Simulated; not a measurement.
# C2H7AlO: one molecule under many settings

Aim: run C2H7AlO under a spread of inputs, and see what each costs and gives.

The runs use an electronic-structure code, Gaussian basis; the settings change from run to run.

## 1. The molecule

The structure was relaxed beforehand with PBE0-D4 in a triple-zeta def2 set.

11 atoms, charge 0, spin multiplicity 1.

Atoms are counted from 1 here; the program's logs count them from 0.

Bond lengths: C1–C2 1.497 Å, C1–H5 1.094 Å, C1–H6 1.096 Å, C1–H7 1.092 Å, C2–O3 1.537 Å, C2–Al4 1.950 Å, C2–H8 1.091 Å, O3–Al4 1.958 Å, O3–H9 0.961 Å, Al4–H10 1.585 Å, Al4–H11 1.589 Å. Angles: C2–C1–H5 108.5°, C2–C1–H6 112.9°, C2–C1–H7 111.6°, H5–C1–H6 107.9°, H5–C1–H7 107.4°, H6–C1–H7 108.3°, C1–C2–O3 109.0°, C1–C2–Al4 128.4°, C1–C2–H8 112.4°, O3–C2–Al4 67.1°, O3–C2–H8 107.0°, Al4–C2–H8 117.8°, C2–O3–Al4 66.6°, C2–O3–H9 111.1°, Al4–O3–H9 121.2°, C2–Al4–O3 46.3°, C2–Al4–H10 119.8°, C2–Al4–H11 117.0° and more.

Geometry (Å):

```xyz
11
C2H7AlO
C    -0.9539    1.1616    0.2213
C    -0.4407   -0.2369    0.0745
O     0.8617   -0.3796    0.8778
Al    1.0519   -0.8718   -1.0081
H    -1.8474    1.2696   -0.4002
H    -1.2296    1.4095    1.2526
H    -0.2245    1.8968   -0.1255
H    -1.1388   -0.9797    0.4633
H     0.7759   -1.0501    1.5611
H     1.9694    0.1697   -1.7740
H     1.2411   -2.4459   -1.1220
```

## 2. wB97M-V/STO-3G

Set apart from the defaults: multiplicity 3, atoms shaken by 0.08 Å, density fitting with def2-universal-jkfit, a grid of angular degree 11.

in.yaml

```yaml
crystal:
  periodic: [false, false, false]
  atoms:
    - {symbol: C, position_ang: [-0.904525, 1.048365, 0.245595]}
    - {symbol: C, position_ang: [-0.621915, -0.353466, -0.081637]}
    - {symbol: O, position_ang: [0.913574, -0.368707, 0.864411]}
    - {symbol: Al, position_ang: [1.216080, -0.759364, -1.058203]}
    - {symbol: H, position_ang: [-1.849306, 1.292475, -0.514555]}
    - {symbol: H, position_ang: [-1.236089, 1.515422, 1.354397]}
    - {symbol: H, position_ang: [-0.040329, 1.767683, -0.182841]}
    - {symbol: H, position_ang: [-1.156222, -1.011281, 0.453343]}
    - {symbol: H, position_ang: [0.878984, -1.159966, 1.401210]}
    - {symbol: H, position_ang: [2.102972, 0.302791, -1.734961]}
    - {symbol: H, position_ang: [1.322742, -2.496639, -1.093148]}
basis:
  gaussian: {orbitals: STO-3G, fitting: {mean_field: def2-universal-jkfit}, final_grid: {core_spheres: 5, valence_spheres: 4, degree: 11}}
magnetization: {spin_polarized: true, initial_magnetization: 2}
hamiltonian: {xc: {name: wB97M-V}}
```

Run with:

```console
$ dft run in.yaml --threads 2 --pin off --events-out ev --progress --plain --max-ram 4352MiB
```

Log, cut to the lines that bear on the results:

```text
Functional definition: wB97M-V
  name "wB97M-V"
  cite "Mardirossian & Head-Gordon, J. Chem. Phys. 144, 214110 (2016) doi:10.1063/1.4952647"
  cite "Becke, J. Chem. Phys. 107, 8554 (1997) doi:10.1063/1.475007"
  cite "Vydrov & Van Voorhis, J. Chem. Phys. 133, 244103 (2010) doi:10.1063/1.3521275"
  # Of w^i u^j: cxij and so on, Table III.
[...]
  gx(w, u) = 1 - cx + cx01*u + cx10*w
  gss(w, u) = css00 + css04*u^4 + css10*w + css20*w^2 + css43*w^4*u^3
  gos(w, u) = cos00 + cos10*w + (cos20 + cos21*u)*w^2 + (cos60 + cos61*u)*w^6
[...]
      + integral(e_c_pw_mod_opposite_spin*gos(b97_w_opposite, b97_u_opposite)) + vv10(b, c)
481 factors; integrals over basis functions are off by at most 7.0e-3 eV
481 factors; integrals over basis functions are off by at most 3.0e-7 eV
[...]
mean field -10690.39989600 eV, -392.8649499646 hartree, gradient 3.9e-5 eV, S^2 2.006461; 0 other end points of the search recorded, 0 dependent functions left out
reference -10690.39997036 eV, -392.8649526972 hartree; 21, 19 occupied and 10, 12 virtual orbitals, 481 factors
Total energy: -10690.39997036 eV, -392.8649526972 hartree
```

Run time: 3.4 s. Hardware: 2 threads of Arm Neoverse V1, shared host.

⟨S²⟩ 2.006.

## 3. PBE/6-31G*

Options: charge -1, multiplicity 2, density fitting with def2-universal-jkfit, relativity set to scalar.

in.yaml

```yaml
crystal:
  periodic: [false, false, false]
  atoms:
    - {symbol: C, position_ang: [-0.953861, 1.161584, 0.221259]}
    - {symbol: C, position_ang: [-0.440692, -0.236934, 0.074508]}
    - {symbol: O, position_ang: [0.861742, -0.379605, 0.877794]}
    - {symbol: Al, position_ang: [1.051933, -0.871804, -1.008085]}
    - {symbol: H, position_ang: [-1.847442, 1.269569, -0.400232]}
    - {symbol: H, position_ang: [-1.229578, 1.409502, 1.252557]}
    - {symbol: H, position_ang: [-0.224504, 1.896821, -0.125452]}
    - {symbol: H, position_ang: [-1.138783, -0.979744, 0.463307]}
    - {symbol: H, position_ang: [0.775899, -1.050136, 1.561100]}
    - {symbol: H, position_ang: [1.969447, 0.169704, -1.774014]}
    - {symbol: H, position_ang: [1.241140, -2.445858, -1.122044]}
basis:
  gaussian: {orbitals: "6-31G*", fitting: {mean_field: def2-universal-jkfit}}
total_charge: -1
magnetization: {spin_polarized: true, initial_magnetization: 1}
hamiltonian: {xc: {name: PBE}, pseudopotentials: {relativity: scalar}}
output: {forces: true}
```

The command is unchanged.

Log, cut to the lines that bear on the results:

```text
Functional definition: PBE
  name "PBE"
  cite "Perdew, Burke & Ernzerhof, Phys. Rev. Lett. 77, 3865 (1996) doi:10.1103/PhysRevLett.77.3865"
  parent pbe
[...]
481 factors; integrals over basis functions are off by at most 9.0e-2 eV
[...]
mean field -10833.16284580 eV, -398.1113916017 hartree, gradient 5.4e-5 eV, S^2 0.752342; 1 other end points of the search recorded, 0 dependent functions left out
[...]
reference -10833.16289437 eV, -398.1113933865 hartree; 21, 20 occupied and 57, 58 virtual orbitals, 481 factors
Total energy: -10833.16289437 eV, -398.1113933865 hartree
Relativity: scalar
Atom 0 at    -0.953861     1.161584     0.221259 Å, force    -0.128447    -0.172340    -0.074868 eV/Å
Atom 1 at    -0.440692    -0.236934     0.074508 Å, force    -0.043343     0.122835    -0.287638 eV/Å
Atom 2 at     0.861742    -0.379605     0.877794 Å, force     0.412133     1.849518    -0.033312 eV/Å
Atom 3 at     1.051933    -0.871804    -1.008085 Å, force    -0.018195    -0.461020    -1.253955 eV/Å
Atom 4 at    -1.847442     1.269569    -0.400232 Å, force    -0.373109     0.139857    -0.212439 eV/Å
Atom 5 at    -1.229578     1.409502     1.252557 Å, force    -0.146721     0.232828     0.532970 eV/Å
Atom 6 at    -0.224504     1.896821    -0.125452 Å, force     0.260267     0.268952    -0.128758 eV/Å
Atom 7 at    -1.138783    -0.979744     0.463307 Å, force    -0.342677    -0.271605     0.161685 eV/Å
Atom 8 at     0.775899    -1.050136     1.561100 Å, force    -0.059290    -1.563201     1.394417 eV/Å
Atom 9 at     1.969447     0.169704    -1.774014 Å, force     0.355065     0.351790    -0.119374 eV/Å
Atom 10 at     1.241140    -2.445858    -1.122044 Å, force     0.084317    -0.497614     0.021272 eV/Å
Dipole moment:    -0.856890     0.526971     1.087127 e Å
```

Wall time 2.7 s (2 threads of Arm Neoverse V1, shared host).

Largest force 2.096 eV/Å, ⟨S²⟩ 0.752.

## 4. revPBE/6-31G*

in.yaml: that of step 3 with these lines changed.

```diff
@@ -15,6 +15,4 @@
 basis:
-  gaussian: {orbitals: "6-31G*", fitting: {mean_field: def2-universal-jkfit}}
-total_charge: -1
-magnetization: {spin_polarized: true, initial_magnetization: 1}
-hamiltonian: {xc: {name: PBE}, pseudopotentials: {relativity: scalar}}
+  gaussian: {orbitals: "6-31G*"}
+hamiltonian: {xc: {name: revPBE}}
 output: {forces: true}
```

Same command.

Log, cut to the lines that bear on the results:

```text
Functional definition: revPBE
  name "revPBE"
  cite "Zhang & Yang, Phys. Rev. Lett. 80, 890 (1998) doi:10.1103/PhysRevLett.80.890"
  cite "Perdew, Burke & Ernzerhof, Phys. Rev. Lett. 77, 3865 (1996) doi:10.1103/PhysRevLett.77.3865"
[...]
989 factors; their error is unknown
[...]
mean field -10827.97701750 eV, -397.9208159267 hartree, gradient 2.2e-5 eV, S^2 0.000000; 0 other end points of the search recorded, 0 dependent functions left out
[...]
reference -10827.97707125 eV, -397.9208179018 hartree; 20, 20 occupied and 58, 58 virtual orbitals, 989 factors
Total energy: -10827.97707125 eV, -397.9208179018 hartree
Atom 0 at    -0.953861     1.161584     0.221259 Å, force    -0.048746     0.148712     0.019303 eV/Å
Atom 1 at    -0.440692    -0.236934     0.074508 Å, force    -0.347131    -0.112887    -0.227601 eV/Å
Atom 2 at     0.861742    -0.379605     0.877794 Å, force     0.573738     0.735094     0.128620 eV/Å
Atom 3 at     1.051933    -0.871804    -1.008085 Å, force     0.182444    -0.188308    -0.559087 eV/Å
Atom 4 at    -1.847442     1.269569    -0.400232 Å, force    -0.324724     0.054144    -0.223603 eV/Å
Atom 5 at    -1.229578     1.409502     1.252557 Å, force    -0.118169     0.125257     0.384416 eV/Å
Atom 6 at    -0.224504     1.896821    -0.125452 Å, force     0.231937     0.282686    -0.115046 eV/Å
Atom 7 at    -1.138783    -0.979744     0.463307 Å, force    -0.273340    -0.273628     0.146144 eV/Å
Atom 8 at     0.775899    -1.050136     1.561100 Å, force    -0.097171    -0.660665     0.591981 eV/Å
Atom 9 at     1.969447     0.169704    -1.774014 Å, force     0.182217     0.175310    -0.127699 eV/Å
Atom 10 at     1.241140    -2.445858    -1.122044 Å, force     0.038946    -0.285714    -0.017430 eV/Å
Dipole moment:    -0.330299    -0.058928     0.481896 e Å
```

It took 1.5 s on 2 threads of Arm Neoverse V1, shared host.

Largest force 0.941 eV/Å, dipole 2.82 D.

## 5. PBE0-DH/pcseg-2

This run has charge +1, multiplicity 2, density fitting with def2-universal-jkfit.

in.yaml: that of step 4 with these lines changed.

```diff
@@ -15,4 +15,6 @@
 basis:
-  gaussian: {orbitals: "6-31G*"}
-hamiltonian: {xc: {name: revPBE}}
+  gaussian: {orbitals: pcseg-2, fitting: {mean_field: def2-universal-jkfit}}
+total_charge: 1
+magnetization: {spin_polarized: true, initial_magnetization: 1}
+hamiltonian: {xc: {name: PBE0-DH}}
 output: {forces: true}
```

Same command.

Log, cut to the lines that bear on the results:

```text
Functional definition: PBE0-DH
  name "PBE0-DH"
  cite "Brémond & Adamo, J. Chem. Phys. 135, 024106 (2011) doi:10.1063/1.3604569"
  cite "Perdew, Burke & Ernzerhof, Phys. Rev. Lett. 77, 3865 (1996) doi:10.1103/PhysRevLett.77.3865"
[...]
481 factors; integrals over basis functions are off by at most 1.3e0 eV
[...]
mean field -10812.85606425 eV, -397.3651311442 hartree, gradient 2.1e-6 eV, S^2 0.755935; 4 other end points of the search recorded, 0 dependent functions left out
8 core orbitals not correlated: weight in the atoms' cores, before any rotation towards them, 1.000 or more for the frozen orbitals, at most 0.000 for the correlated occupied ones
reference -10812.85609085 eV, -397.3651321216 hartree; 12, 11 occupied and 202, 203 virtual orbitals, 481 factors
second order -21.24254903 eV of doubles, -0.00000000 eV of singles
[...]
Atom 1 at    -0.440692    -0.236934     0.074508 Å, force    -1.204621     1.909713     5.882613 eV/Å
Atom 2 at     0.861742    -0.379605     0.877794 Å, force    -1.657978     0.410898    -2.122055 eV/Å
Atom 3 at     1.051933    -0.871804    -1.008085 Å, force     3.436653    -1.400178    -1.503547 eV/Å
Atom 4 at    -1.847442     1.269569    -0.400232 Å, force     0.093523    -0.016283     0.146418 eV/Å
Atom 5 at    -1.229578     1.409502     1.252557 Å, force     0.215716    -0.518802     0.075171 eV/Å
Atom 6 at    -0.224504     1.896821    -0.125452 Å, force    -0.068737    -0.011596     0.190404 eV/Å
Atom 7 at    -1.138783    -0.979744     0.463307 Å, force     0.106748    -0.474965    -0.921179 eV/Å
Atom 8 at     0.775899    -1.050136     1.561100 Å, force    -0.056409    -0.396892    -0.069088 eV/Å
Atom 9 at     1.969447     0.169704    -1.774014 Å, force    -0.644506     0.162573     0.178661 eV/Å
Atom 10 at     1.241140    -2.445858    -1.122044 Å, force    -0.536378     0.360858     0.135653 eV/Å
Dipole moment:    -0.482125    -0.098752     0.316437 e Å
```

It took 41 s on 2 threads of Arm Neoverse V1, shared host; peak memory 0.92 GiB.

Largest force 6.301 eV/Å, ⟨S²⟩ 0.756.

## 6. wB97/def2-TZVPP

Set apart from the defaults: density fitting with def2-universal-jkfit.

in.yaml: that of step 5 with these lines changed.

```diff
@@ -15,6 +15,3 @@
 basis:
-  gaussian: {orbitals: pcseg-2, fitting: {mean_field: def2-universal-jkfit}}
-total_charge: 1
-magnetization: {spin_polarized: true, initial_magnetization: 1}
-hamiltonian: {xc: {name: PBE0-DH}}
-output: {forces: true}
+  gaussian: {orbitals: def2-TZVPP, fitting: {mean_field: def2-universal-jkfit}}
+hamiltonian: {xc: {name: wB97}}
```

The command is unchanged.

Log, cut to the lines that bear on the results:

```text
Functional definition: wB97
  name "wB97"
  cite "Chai & Head-Gordon, J. Chem. Phys. 128, 084106 (2008) doi:10.1063/1.2834918"
  cite "Becke, J. Chem. Phys. 107, 8554 (1997) doi:10.1063/1.475007"
[...]
  # The coefficients of nought are those of the uniform gas.
[...]
      + integral(e_c_pw_opposite_spin*poly(b97_u_opposite, 1, cos1, cos2, cos3, cos4))
481 factors; integrals over basis functions are off by at most 1.2e0 eV
481 factors; integrals over basis functions are off by at most 1.4e-4 eV
[...]
mean field -10832.53996226 eV, -398.0885010536 hartree, gradient 4.6e-5 eV, S^2 0.000000; 0 other end points of the search recorded, 0 dependent functions left out
reference -10832.53994988 eV, -398.0885005989 hartree; 20, 20 occupied and 213, 213 virtual orbitals, 481 factors
Total energy: -10832.53994988 eV, -398.0885005989 hartree
```

Wall time 9 s (2 threads of Arm Neoverse V1, shared host); peak memory 0.47 GiB.

(Continued in part 2 of 2.)
